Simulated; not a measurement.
# MnCuO2 (C2/m): which magnetic order lies lowest, part 2 of 3

Aim: compare the state of MnCuO2 (C2/m) with parallel moments with one other state at the same geometry.

DFT r²SCAN, scalar-relativistic, plane waves, PAW. The steps go on from the part before.

## (3) Antiferromagnetic, propagation vector (1, -1/2, 1/2)

Contents of input.yaml:

```yaml
crystal:
  lattice:
    - [1.4166272084, 2.8884890602, -5.6923668503]
    - [1.4166272084, -2.8884890602, -5.6923668503]
    - [-5.5976239948, 0.0, -0.0066043268]
  atoms:
    - { symbol: Mn, position: [0.0, 0.0, 0.0], spin: 5.0 }
    - { symbol: Cu, position: [-0.25, -0.25, -0.5], spin: 1.0 }
    - { symbol: O, position: [-0.4100034922, -0.4100034922, -0.5931830296] }
    - { symbol: O, position: [-0.0899965078, -0.0899965078, -0.4068169704] }
    - { symbol: Mn, position: [0.75, 0.25, 0.5], spin: 5.0 }
    - { symbol: Cu, position: [0.5, 0.0, 0.0], spin: 1.0 }
    - { symbol: O, position: [0.3399965078, -0.1600034922, -0.0931830296] }
    - { symbol: O, position: [0.6600034922, 0.1600034922, 0.0931830296] }
    - { symbol: Mn, position: [0.25, 0.75, 0.5], spin: -5.0 }
    - { symbol: Cu, position: [0.0, 0.5, 0.0], spin: -1.0 }
    - { symbol: O, position: [-0.1600034922, 0.3399965078, -0.0931830296] }
    - { symbol: O, position: [0.1600034922, 0.6600034922, 0.0931830296] }
    - { symbol: Mn, position: [0.5, 0.5, 0.0], spin: -5.0 }
    - { symbol: Cu, position: [0.25, 0.25, -0.5], spin: -1.0 }
    - { symbol: O, position: [0.0899965078, 0.0899965078, -0.5931830296] }
    - { symbol: O, position: [0.4100034922, 0.4100034922, -0.4068169704] }
basis:
  ecutwfc: 500
  ecutrho_ratio: 4
kpoints:
  mp_grid: { grid: [6, 6, 6] }
hamiltonian:
  xc: r2scan
scf:
  occupations: { method: gaussian, width: 0.05 }
  lower_state_search: "off"
output:
  forces: true
  stress: true
  eigenvalues: true
  populations: true
magnetization:
  spin_polarized: true
```

Launch:

```
> dft run input.yaml --threads 4 --pin off --max-ram 10240MiB --backend cpu --events-out ev --progress --plain --runs-dir out
```

Log:

```text
Warning: RAYON_NUM_THREADS=4 ignored (pool sized by the plan → 4); use --threads N
Engine: dft, aarch64-unknown-linux-gnu
Pseudopotentials: kind: paw
Pseudopotential: Mn, paw, valence charge 15, recommended cutoff 500 eV (meta_gga), Mn.paw
Pseudopotential: Cu, paw, valence charge 19, recommended cutoff 500 eV (meta_gga), Cu.paw
Pseudopotential: O, paw, valence charge 6, recommended cutoff 500 eV (meta_gga), O.paw
Functional definition: r2SCAN
  parameter k0 = 0.174
  parameter k1 = 0.065
  parameter a1 = 4.9479
  exchange = r2scan_x(k0 = k0, k1 = k1, a1 = a1)
  correlation = r2scan_c
Crystal: 16 atoms, lattice volume = 184.130 Å³
Basis set: ecut = 500 eV, 4667 PW (Γ), exchange–correlation on 192×192×180 points (64 copies of the dense FFT grid, shifted against one another)
Bands: 125, of which v1, the nominal top of the filled ones, is band 92 counted from 1 (91 counted from 0)
Symmetry: 2 space group operations
Space group: Cc (ITA 9), of the structure as read, at distance tolerance 5.7e-5 Å
Magnetic group: BNS 9.41 (UNI 48), of the structure as read, at distance tolerance 5.7e-5 Å
k-points: 68 of 216 (time reversal used)
Non-local potential: Mn, projectors of the file, l = 0: 3, l = 1: 2, l = 2: 3, l = 3: 1
Non-local potential: Cu, projectors of the file, l = 0: 3, l = 1: 2, l = 2: 3, l = 3: 1
Non-local potential: O, projectors of the file, l = 0: 2, l = 1: 2, l = 2: 1
PAW form: soft (Blöchl's): semilocal exchange-correlation on the pseudo side does not see the compensation charge
PAW frozen core: Mn, regenerated for the run's functional (the file was generated under x = pbe(κ = 0.804, μ = 0.2195149727645171), c = pbe(β = 0.06672455060314922))
PAW frozen core: Cu, regenerated for the run's functional (the file was generated under x = pbe(κ = 0.804, μ = 0.2195149727645171), c = pbe(β = 0.06672455060314922))
PAW frozen core: O, regenerated for the run's functional (the file was generated under x = pbe(κ = 0.804, μ = 0.2195149727645171), c = pbe(β = 0.06672455060314922))
PAW one-centre angular grid: Mn, 590 points (default); XC on 160 Gauss nodes
PAW one-centre angular grid: Cu, 590 points (default); XC on 160 Gauss nodes
PAW one-centre angular grid: O, 302 points (default); XC on 160 Gauss nodes
Initial density: superposition of atomic densities (chi_scale 0.1, normalization cell, long waves kept (reshape's long-wave potential 0.20 eV rms))
Starting moments: Σ|m| = 24 μB on 8 of 16 sites
Starting magnetic order: antiferromagnet; a translation exchanges its spin sublattices: spin-degenerate at every k-point
Initial wavefunctions: pseudopotential atomic-orbital guess
Functional: x = r2scan, c = r2scan; τ floored in thin density (d = 2e-4 eV/Å³)
SCF iter   1: F=-46650.191770 eV  HF=-46689.710160 eV  |F-HF|=3.95e1  |Δ(HF+E_count)|=         —  Δρ=1.01e-1 (↑1.01e-1 ↓1.01e-1)  dr2=5.07e1  dr2_τ=4.37e-1  dr2_m=5.84e0  M=0.000 μB ∫|m|=17.534 μB  β_m=0.30  ethr=3.10e-3  ⟨swp⟩=4.2  Hψ=27099  notcnv=0  defer=203
preconditioner: auto → Kerker (q_TF=auto, 2.728 Å⁻¹)  [metal: Δε(μ)=0.007 eV  Ē_g=12.412 eV  σ=0.050 eV  W_gap=0.08  n_scr=64 (ndim 8)  ℏωp=30.0 eV  f_vac=0.000  D(μ)=6.43/eV (n_scr^D=54)]
spin=Collinear: Kerker preconditioning applied to the charge; magnetization (m = ρ↑ − ρ↓) channel mixes plain (no charge-response kernel on spin).
SCF iter   2: F=-46690.366429 eV  HF=-46688.877461 eV  |F-HF|=1.49e0  |Δ(HF+E_count)|=   8.33e-1  Δρ=6.73e-2 (↑6.73e-2 ↓6.73e-2)  dr2=3.23e0  dr2_τ=1.72e-1  dr2_m=6.31e0  M=0.000 μB ∫|m|=17.109 μB  β_m=0.30  ethr=3.10e-3  ⟨swp⟩=3.0  Hψ=17102  notcnv=0  defer=1679  κ⁻¹=1.0e0(r=1)
preconditioner: auto → Resta (q_TF=auto, 2.728 Å⁻¹)  ε∞=6.5  [insulator: Δε(μ)=0.639 eV  Ē_g=12.833 eV  σ=0.050 eV  W_gap=1.00  n_scr=64 (ndim 8)  ℏωp=30.0 eV  f_vac=0.000  D(μ)=0.00/eV (n_scr^D=0)  ε∞_Penn≈6.5]
spin=Collinear: Resta preconditioning applied to the charge; magnetization (m = ρ↑ − ρ↓) channel mixes plain (no charge-response kernel on spin).
SCF iter   3: F=-46692.391088 eV  HF=-46690.603273 eV  |F-HF|=1.79e0  |Δ(HF+E_count)|=    1.73e0  Δρ=4.72e-2 (↑4.72e-2 ↓4.72e-2)  dr2=1.10e0  dr2_τ=8.42e-2  dr2_m=3.24e0  M=0.000 μB ∫|m|=17.012 μB  β_m=0.30  ethr=1.76e-3  ⟨swp⟩=2.0  Hψ=12364  notcnv=0  defer=1703  κ⁻¹=4.4e-2(r=2)
SCF iter   4: F=-46692.807431 eV  HF=-46691.753256 eV  |F-HF|=1.05e0  |Δ(HF+E_count)|=    1.15e0  Δρ=3.64e-2 (↑3.64e-2 ↓3.64e-2)  dr2=4.87e-1  dr2_τ=4.36e-2  dr2_m=1.98e0  M=0.000 μB ∫|m|=16.804 μB  β_m=0.30  ethr=5.96e-4  ⟨swp⟩=2.8  Hψ=7867  notcnv=0  defer=1703  κ⁻¹=1.4e-3(r=3)
SCF iter   5: F=-46692.976183 eV  HF=-46692.542544 eV  |F-HF|=4.34e-1  |Δ(HF+E_count)|=   7.89e-1  Δρ=2.58e-2 (↑2.58e-2 ↓2.58e-2)  dr2=5.93e-2  dr2_τ=2.06e-2  dr2_m=1.10e0  M=0.000 μB ∫|m|=16.680 μB  β_m=0.30  ethr=2.65e-4  ⟨swp⟩=3.2  Hψ=15694  notcnv=0  defer=1721  κ⁻¹=2.3e-5(r=4)
SCF iter   6: F=-46693.019035 eV  HF=-46692.776942 eV  |F-HF|=2.42e-1  |Δ(HF+E_count)|=   2.34e-1  Δρ=2.01e-2 (↑2.01e-2 ↓2.01e-2)  dr2=4.31e-2  dr2_τ=1.11e-2  dr2_m=6.68e-1  M=0.000 μB ∫|m|=16.546 μB  β_m=0.30  ethr=3.23e-5  ⟨swp⟩=2.2  Hψ=14761  notcnv=0  defer=1718
Mixer restart at iter 6: flushing history
spin-set hold released at iteration 6 (site moments contracting): the magnetisation degrees of freedom join the quasi-Newton model from the next iteration; the mixer history was flushed
SCF iter   7: F=-46693.050192 eV  HF=-46692.911258 eV  |F-HF|=1.39e-1  |Δ(HF+E_count)|=   1.34e-1  Δρ=1.55e-2 (↑1.55e-2 ↓1.55e-2)  dr2=2.59e-2  dr2_τ=6.61e-3  dr2_m=3.96e-1  M=0.000 μB ∫|m|=16.448 μB  β_m=0.30  ethr=2.34e-5  ⟨swp⟩=2.2  Hψ=13441  notcnv=0  defer=1718  κ⁻¹=1.0e0(r=1)
SCF iter   8: F=-46693.093418 eV  HF=-46693.090992 eV  |F-HF|=2.43e-3  |Δ(HF+E_count)|=   1.80e-1  Δρ=1.67e-3 (↑1.67e-3 ↓1.67e-3)  dr2=3.65e-3  dr2_τ=1.16e-4  dr2_m=3.66e-3  M=0.000 μB ∫|m|=16.108 μB  β_m=0.30  ethr=1.41e-5  ⟨swp⟩=3.2  Hψ=19982  notcnv=0  defer=1718  κ⁻¹=6.8e-3(r=2)
SCF iter   9: F=-46693.096372 eV  HF=-46693.092655 eV  |F-HF|=3.72e-3  |Δ(HF+E_count)|=   1.66e-3  Δρ=1.08e-3 (↑1.08e-3 ↓1.08e-3)  dr2=1.11e-3  dr2_τ=5.43e-5  dr2_m=1.67e-3  M=0.000 μB ∫|m|=16.082 μB  β_m=0.30  ethr=1.98e-6  ⟨swp⟩=2.1  Hψ=11158  notcnv=0  defer=1694  κ⁻¹=4.8e-4(r=3)
SCF iter  10: F=-46693.097321 eV  HF=-46693.096947 eV  |F-HF|=3.74e-4  |Δ(HF+E_count)|=   4.29e-3  Δρ=4.30e-4 (↑4.30e-4 ↓4.30e-4)  dr2=3.03e-4  dr2_τ=8.65e-6  dr2_m=2.47e-4  M=0.000 μB ∫|m|=16.043 μB  β_m=0.30  ethr=6.03e-7  ⟨swp⟩=2.0  Hψ=13122  notcnv=0  defer=1694  κ⁻¹=1.4e-4(r=4)
SCF iter  11: F=-46693.097536 eV  HF=-46693.097483 eV  |F-HF|=5.31e-5  |Δ(HF+E_count)|=   5.36e-4  Δρ=2.41e-4 (↑2.41e-4 ↓2.41e-4)  dr2=6.93e-5  dr2_τ=2.03e-6  dr2_m=8.10e-5  M=0.000 μB ∫|m|=16.026 μB  β_m=0.30  ethr=1.65e-7  ⟨swp⟩=2.0  Hψ=13175  notcnv=0  defer=1694  κ⁻¹=1.6e-5(r=5)
SCF iter  12: F=-46693.097406 eV  HF=-46693.097403 eV  |F-HF|=3.46e-6  |Δ(HF+E_count)|=   8.04e-5  Δρ=7.38e-5 (↑7.38e-5 ↓7.38e-5)  dr2=9.74e-6  dr2_τ=4.69e-7  dr2_m=6.71e-6  M=0.000 μB ∫|m|=16.021 μB  β_m=0.30  ethr=3.77e-8  ⟨swp⟩=2.0  Hψ=13596  notcnv=0  defer=1694  κ⁻¹=3.6e-6(r=6)
SCF iter  13: F=-46693.097410 eV  HF=-46693.097410 eV  |F-HF|=1.45e-8  |Δ(HF+E_count)|=   7.02e-6  Δρ=5.01e-5 (↑5.01e-5 ↓5.01e-5)  dr2=5.79e-6  dr2_τ=2.05e-7  dr2_m=2.87e-6  M=0.000 μB ∫|m|=16.021 μB  β_m=0.30  ethr=5.29e-9  ⟨swp⟩=2.0  Hψ=9147  notcnv=0  defer=1694  κ⁻¹=1.6e-6(r=7)
SCF iter  14: F=-46693.097413 eV  HF=-46693.097413 eV  |F-HF|=2.31e-7  |Δ(HF+E_count)|=   2.79e-6  Δρ=1.28e-5 (↑1.28e-5 ↓1.28e-5)  dr2=3.69e-7  dr2_τ=1.21e-8  dr2_m=1.78e-7  M=0.000 μB ∫|m|=16.022 μB  β_m=0.30  ethr=3.15e-9  ⟨swp⟩=2.0  Hψ=12654  notcnv=0  defer=1694  κ⁻¹=8.2e-8(r=8)
SCF iter  15: F=-46693.097413 eV  HF=-46693.097413 eV  |F-HF|=4.28e-8  |Δ(HF+E_count)|=   3.41e-7  Δρ=1.20e-5 (↑1.20e-5 ↓1.20e-5)  dr2=3.72e-7  dr2_τ=3.36e-9  dr2_m=7.64e-8  M=0.000 μB ∫|m|=16.022 μB  β_m=0.30  ethr=5.43e-11  ⟨swp⟩=10.2  Hψ=43698  notcnv=0  κ⁻¹=1.0e-7(r=8)
SCF iter  16: F=-46693.097413 eV  HF=-46693.097413 eV  |F-HF|=2.13e-8  |Δ(HF+E_count)|=   3.11e-7  Δρ=4.25e-6 (↑4.25e-6 ↓4.25e-6)  dr2=6.63e-8  dr2_τ=4.10e-10  dr2_m=5.80e-9  M=0.000 μB ∫|m|=16.022 μB  β_m=0.30  ethr=5.43e-11  ⟨swp⟩=4.0  Hψ=31354  notcnv=0  κ⁻¹=3.6e-6(r=8)
SCF iter  17: F=-46693.097413 eV  HF=-46693.097413 eV  |F-HF|=1.62e-8  |Δ(HF+E_count)|=   8.81e-9  Δρ=1.92e-6 (↑1.92e-6 ↓1.92e-6)  dr2=1.55e-8  dr2_τ=1.45e-10  dr2_m=1.68e-9  M=0.000 μB ∫|m|=16.022 μB  ethr=3.61e-11  ⟨swp⟩=3.0  Hψ=21002  notcnv=0
SCF 1 converged in 17 iterations: F = -46693.097413 eV  dr2 = 1.55e-8
this state was not tested for a lower state beside it, because the mixer in use, unlike msr1, does not test its closes by its own steps (another_mixer; see scf.mixing.algorithm and scf.lower_state_search)
SCF converged after 17 iterations
Magnetization: 0.0000 μB (92.0000 up, 92.0000 down)
Absolute magnetization: 16.0983 μB (∫|ρ↑−ρ↓|, with the PAW one-centre terms)
Spin contamination: 8.0629 ħ² per cell (⟨S²⟩ above its minimum at these occupations)
Per-site moments (μB) at R_I (Å): [(3.2834058659076164, 0.7974645287683935), (-2.4261665273816747e-7, 0.7521900813631669), (-0.042996042792470185, 0.7521900813631676), (0.04300084725340207, 0.7521900813631669), (3.2834058659076186, 0.7974645287683936), (-2.426166528414678e-7, 0.7521900813631675), (-0.042996042792469394, 0.7521900813631675), (0.04300084725340161, 0.7521900813631678), (-3.2834058659076186, 0.7974645287683936), (2.4261665263662966e-7, 0.7521900813631675), (0.04299604279246947, 0.7521900813631675), (-0.04300084725340159, 0.7521900813631678), (-3.2834058659076173, 0.7974645287683934), (2.4261665255239965e-7, 0.7521900813631675), (0.04299604279247009, 0.7521900813631675), (-0.04300084725340219, 0.7521900813631675)]
Free energy (F): -46693.097413 eV
Harris-Foulkes:  -46693.097413 eV  (|F-HF|=1.62e-8)
Internal energy: -46693.097413 eV  (E = F + TS)
E sigma→0 (E₀):  -46693.097413 eV
Fermi energy:    11.046113 eV
--- Per-component energies (eV) ---
  E_band       = -3234.939635
  E_kinetic    = 3796.927267
  E_local      = -30597.007954  (includes V_loc(G=0)·N_el)
  E_nonlocal   = 2971.457496
  E_hartree    = 12986.530344
  E_xc         = -1347.641715
  E_vxc        = -1967.081929  (∫ρ·V_xc dr)
  E_paw        = -13252.092997  (= ΣΔE_a)
  E_vpaw       = -3543.530066  (= ΣTr[D̂ρ^β])
  E_aug_tail   = 0.008595  (compensation charges beyond the density's cutoff)
  E_vtau       = 131.249077  (kinetic-family band-sum trace: ∫τ·v_τ [+ j·A + Jᵃ·Aᵃ] dr)
  E_ewald      = -21248.686319
  E_core_change = -2.592132  (= ΣΔE_core)
  E_smearing   = -0.000000  (= −TS)
  E_closure    = -0.000000  (closes the sum)
  Σ components = -46693.097413   (vs F -46693.097413, Δ=0.00e0)
--- Forces (eV/Å), atoms counted from 1 ---
  atom   1  Mn     0.00000002     0.03541609    -0.00000155
  atom   2  Cu    -0.00000033     0.00203780     0.00000073
  atom   3  O     -0.06058630    -0.01448810     0.07259442
  atom   4  O      0.06058468    -0.01449013    -0.07259528
  atom   5  Mn     0.00000002    -0.03541609    -0.00000155
  atom   6  Cu    -0.00000033    -0.00203780     0.00000073
  atom   7  O     -0.06058630     0.01448810     0.07259442
  atom   8  O      0.06058468     0.01449013    -0.07259528
  atom   9  Mn     0.00000002    -0.03541609    -0.00000155
  atom  10  Cu    -0.00000033    -0.00203780     0.00000073
  atom  11  O     -0.06058630     0.01448810     0.07259442
  atom  12  O      0.06058468     0.01449013    -0.07259528
  atom  13  Mn     0.00000002     0.03541609    -0.00000155
  atom  14  Cu    -0.00000033     0.00203780     0.00000073
  atom  15  O     -0.06058630    -0.01448810     0.07259442
  atom  16  O      0.06058468    -0.01449013    -0.07259528
  max |Σ_I F_I| component: 7.74e-6 eV/Å
--- Stress (GPa, compression-positive) ---
       -0.396035       0.000000       0.447605
        0.000000      -1.755875       0.000000
        0.447578       0.000000      -0.410495
  P = ⅓ Tr σ = -0.8541 GPa (-8.541 kbar)
--- Band table (eV; the first three rows and the last of 136) ---
  k-point 0 ↑: bands = ["-104.9612", "-104.9609", "-104.9604", "-104.9604", "-74.7027", "-74.7007", "-69.3905", "-69.3880", "-60.9611", "-60.9606", "-60.9599", "-60.9599", "-60.7606", "-60.7603", "-60.7494", "-60.7483", "-60.6983", "-60.6941", "-60.6941", "-60.6929", "-42.1867", "-42.1825", "-42.1750", "-42.1733", "-42.1528", "-42.1304", "-37.2218", "-37.2161", "-37.2139", "-37.2055", "-36.2300", "-36.2100", "-10.4691", "-9.7083", "-9.3708", "-9.3674", "-9.2380", "-9.2350", "-9.1709", "-9.0927", "2.4927", "2.8353", "3.7595", "3.7699", "3.8045", "3.8340", "4.4139", "4.6997", "4.7196", "4.7660", "4.7984", "5.1091", "5.2591", "5.3193", "5.3258", "5.8050", "5.8123", "6.0320", "6.1236", "6.5426", "6.6688", "6.9726", "7.0458", "7.3933", "7.6277", "7.6675", "7.7747", "7.8804", "7.9033", "7.9139", "8.0485", "8.0660", "8.4678", "8.4901", "8.5249", "8.6732", "8.7540", "8.8407", "8.8696", "8.8791", "8.9091", "8.9095", "9.0929", "9.1403", "9.2050", "9.3131", "9.3385", "9.7570", "10.1623", "10.2325", "10.2464", "10.3086", "12.1861", "12.2881", "12.6086", "13.0349", "13.1103", "13.1295", "13.1440", "13.2185", "13.4869", "13.7044", "14.0781", "14.2839", "14.3089", "14.3819", "14.9714", "15.0183", "17.1687", "17.5083", "18.4640", "18.4676", "19.5006", "20.4856", "20.5233", "20.5480", "21.3547", "21.4869", "22.5125", "22.5848", "22.6229", "23.3313", "23.8416", "24.1240", "24.2145"]
[... 3 lines left out ...]
--- Löwdin populations: 16 sites ---
  site symbol       q [e]    m [muB]
     0     Mn     13.5995     3.7393
     1     Cu     18.3921    -0.0000
     2      O      6.9125    -0.0532
     3      O      6.9125     0.0532
     4     Mn     13.5995     3.7393
     5     Cu     18.3921    -0.0000
     6      O      6.9125    -0.0532
     7      O      6.9125     0.0532
     8     Mn     13.5995    -3.7393
     9     Cu     18.3921     0.0000
    10      O      6.9125     0.0532
    11      O      6.9125    -0.0532
    12     Mn     13.5995    -3.7393
    13     Cu     18.3921     0.0000
    14      O      6.9125     0.0532
    15      O      6.9125    -0.0532
  spilling = 0.003989 (of n_electrons = 184.000000)
```

Wall time 3.5 min (4 threads of Arm Neoverse V1, shared host); peak memory 2.7 GiB.

This gives: volume 11.508 Å³/atom, pressure -0.85 GPa, gap on the mesh 1.02 eV, moments in the atoms' spheres Mn 3.28, -3.28 μB.


## (4) The orders side by side

Orders of one name are numbered as they were run above.

```csv
order,above the lowest (meV/atom),largest moment (μB),pressure (GPa),gap on the mesh (eV),order kept
ferromagnetic,10.8,3.32,0.0,0.31,yes
"antiferromagnetic, propagation vector (1, -1/2, 1/2)",0.0,3.28,-0.9,1.02,yes
```

The first row is the run of the earlier session that started with parallel moments (-2918.3078 eV/atom). A larger cell is measured against the parallel state in that same cell where that was run, so that mesh errors cancel.

The work goes on in this order: antiferromagnetic, propagation vector (1, -1/2, 1/2), the lowest.

[end of part 2 of 3]
